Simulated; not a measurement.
# Molecular dynamics of CrH$_{6}$SO$_{7}$

The input (input.yaml):

```yaml
crystal:
  lattice:
    - [5.902931, 0.0, 0.0]
    - [2.949516, 6.835129, 0.0]
    - [0.648138, -0.000573, 7.664265]
  atoms:
    - { symbol: Cr, position: [0.132186, 0.73086, 0.992323], spin: 1.5 }
    - { symbol: Cr, position: [0.863348, 0.269192, 0.493007], spin: 1.5 }
    - { symbol: H, position: [0.031932, 0.791773, 0.35143] }
    - { symbol: H, position: [0.823701, 0.208341, 0.852032] }
    - { symbol: H, position: [0.967611, 0.608863, 0.29232] }
    - { symbol: H, position: [0.576567, 0.39115, 0.792917] }
    - { symbol: H, position: [0.504114, 0.61916, 0.218062] }
    - { symbol: H, position: [0.12396, 0.380723, 0.718507] }
    - { symbol: H, position: [0.608337, 0.673341, 0.027909] }
    - { symbol: H, position: [0.282211, 0.326689, 0.528276] }
    - { symbol: H, position: [0.702971, 0.838446, 0.792663] }
    - { symbol: H, position: [0.54212, 0.161716, 0.29293] }
    - { symbol: H, position: [0.632588, 0.946574, 0.982183] }
    - { symbol: H, position: [0.579668, 0.053337, 0.482288] }
    - { symbol: S, position: [0.381969, 0.769263, 0.573345] }
    - { symbol: S, position: [0.151199, 0.23071, 0.073771] }
    - { symbol: O, position: [0.534397, 0.885031, 0.612264] }
    - { symbol: O, position: [0.419323, 0.114863, 0.112648] }
    - { symbol: O, position: [0.330764, 0.672856, 0.743247] }
    - { symbol: O, position: [0.003619, 0.327188, 0.243654] }
    - { symbol: O, position: [0.140479, 0.904244, 0.501406] }
    - { symbol: O, position: [0.044563, 0.095725, 0.001807] }
    - { symbol: O, position: [0.526142, 0.605923, 0.444583] }
    - { symbol: O, position: [0.132127, 0.39401, 0.945016] }
    - { symbol: O, position: [0.709876, 0.263199, 0.753519] }
    - { symbol: O, position: [0.972849, 0.736918, 0.252982] }
    - { symbol: O, position: [0.109076, 0.380316, 0.587767] }
    - { symbol: O, position: [0.488913, 0.619552, 0.087305] }
    - { symbol: O, position: [0.585159, 0.174281, 0.416559] }
    - { symbol: O, position: [0.758833, 0.825757, 0.916278] }
magnetization:
  spin_polarized: true
basis:
  ecutwfc: 420.0
kpoints:
  mp_grid: { grid: [2, 1, 1] }
hamiltonian:
  xc: pbe
scf:
  occupations: { method: fermi_dirac, width: 0.05 }
  lower_state_search: "off"
  max_iter: 70
md:
  timestep: 3.0
  n_steps: 200
  ensemble: nve
  temperature: 3000.0
  initial_velocities: maxwell_boltzmann
  seed: 371952
```

Run as:

```bash
$ dft run input.yaml --threads 1 --pin off --max-ram 3072MiB --backend cpu --events-out ev --progress --plain --runs-dir out
```

It starts from an unrelaxed structure (largest force component 0.84 eV/Å).

Output, in part (warnings, step lines):

```
md step     0: t =     0.00 fs  T =  3000.0 K  F+E_penalty+E_count = -16694.10633247 eV  E_kin = 11.245620 eV  conserved = -16682.86071257 eV  (14 SCF iters)
md step     1: t =     3.00 fs  T =  2763.5 K  F+E_penalty+E_count = -16689.74255675 eV  E_kin = 10.359188 eV  conserved = -16679.38336881 eV  (10 SCF iters)
md step     2: t =     6.00 fs  T =  3228.9 K  F+E_penalty+E_count = -16684.33954226 eV  E_kin = 12.103490 eV  conserved = -16672.23605268 eV  (12 SCF iters)
md step     3: t =     9.00 fs  T =  3268.7 K  F+E_penalty+E_count = -16682.64044499 eV  E_kin = 12.252797 eV  conserved = -16670.38764829 eV  (13 SCF iters)
md step     4: t =    12.00 fs  T = 10863.3 K  F+E_penalty+E_count = -16669.07090221 eV  E_kin = 40.721365 eV  conserved = -16628.34953768 eV  (18 SCF iters)
md step     5: t =    15.00 fs  T = 52625.5 K  F+E_penalty+E_count = -16659.34650967 eV  E_kin = 197.268794 eV  conserved = -16462.07771571 eV  (36 SCF iters)
md step     6: t =    18.00 fs  T = 104786.1 K  F+E_penalty+E_count = -16643.91481215 eV  E_kin = 392.795062 eV  conserved = -16251.11974976 eV  (24 SCF iters)
md step     7: t =    21.00 fs  T = 171611.8 K  F+E_penalty+E_count = -16628.79413177 eV  E_kin = 643.293764 eV  conserved = -15985.50036777 eV  (28 SCF iters)
md step     8: t =    24.00 fs  T = 300129.9 K  F+E_penalty+E_count = -16651.55486093 eV  E_kin = 1125.048813 eV  conserved = -15526.50604798 eV  (49 SCF iters)
md step     9: t =    27.00 fs  T = 335711.2 K  F+E_penalty+E_count = -16625.58216827 eV  E_kin = 1258.426904 eV  conserved = -15367.15526436 eV  (50 SCF iters)
md step    10: t =    30.00 fs  T = 447615.9 K  F+E_penalty+E_count = -16630.08178214 eV  E_kin = 1677.905950 eV  conserved = -14952.17583262 eV  (49 SCF iters)
md step    11: t =    33.00 fs  T = 591313.9 K  F+E_penalty+E_count = -16638.01568843 eV  E_kin = 2216.563843 eV  conserved = -14421.45184517 eV  (46 SCF iters)
md step    12: t =    36.00 fs  T = 910732.3 K  F+E_penalty+E_count = -16450.76067642 eV  E_kin = 3413.916334 eV  conserved = -13036.84434239 eV  (46 SCF iters)
md step    13: t =    39.00 fs  T = 2151981.5 K  F+E_penalty+E_count = -16443.54765240 eV  E_kin = 8066.788682 eV  conserved = -8376.75897009 eV  (43 SCF iters)
md step    14: t =    42.00 fs  T = 5293900.4 K  F+E_penalty+E_count = -16464.95838923 eV  E_kin = 19844.397169 eV  conserved = 3379.43877982 eV  (60 SCF iters)
md step    15: t =    45.00 fs  T = 13453567.9 K  F+E_penalty+E_count = -16579.56728403 eV  E_kin = 50431.236980 eV  conserved = 33851.66969614 eV  (68 SCF iters)
Error: did not converge after 70 iterations: dr2 = 1.14e-5 (threshold 1.00e-7), under the density mixer `msr1`, which `scf.mixing.algorithm: auto` chose by the deck's other keys (type `scf.mixing.algorithm: msr1` to keep it); raise `scf.max_iter`, which need not help a stalled SCF, or adjust the …
```

No converged result was reached. The conserved energy changed by up to 1.7e+06 meV per atom, so the integration failed: the time step of 3 fs is too long for the fastest motions that this run met, and the later frames carry no physical meaning. No Hubbard correction was used and the magnetic state wasn't searched.

Mean squared displacements from the first frame to the last, about the centre of mass: Cr 5.58 Å², H 2319.01 Å², S 8.60 Å², O 14.50 Å².

Last frame:

```xyz
30
Lattice="5.9029 0.0000 0.0000 2.9495 6.8351 0.0000 0.6481 -0.0006 7.6643" Properties=species:S:1:pos:R:3
Cr 1.688 2.261 7.873
Cr 6.330 1.742 3.900
H 50.190 -34.266 -43.104
H 9.005 -4.798 10.127
H 6.906 4.971 2.179
H -1.150 11.008 8.638
H -17.758 24.578 11.096
H 2.576 -0.567 19.176
H 1.526 7.593 -2.516
H 23.989 29.363 1.374
H 7.380 2.807 1.760
H 54.997 4.547 9.083
H 14.569 4.062 118.175
H 40.645 27.502 50.661
S 4.241 4.120 3.697
S 2.030 0.004 -2.947
O 6.305 5.896 4.475
O 6.315 9.744 -2.000
O 4.124 4.301 6.199
O -5.279 6.913 3.695
O 3.828 6.473 4.039
O -0.481 0.883 -0.520
O 5.990 3.244 4.402
O 2.930 1.960 6.232
O 5.199 1.445 5.008
O 7.978 4.509 2.410
O 1.090 3.519 3.679
O 5.833 7.855 2.547
O 5.570 -0.818 2.383
O 7.355 4.298 6.652
```

The run took 3.1 min on 1 thread of AMD EPYC 9R45 96-Core Processor (Zen 5), with other jobs on the host, peak memory 0.86 GiB.
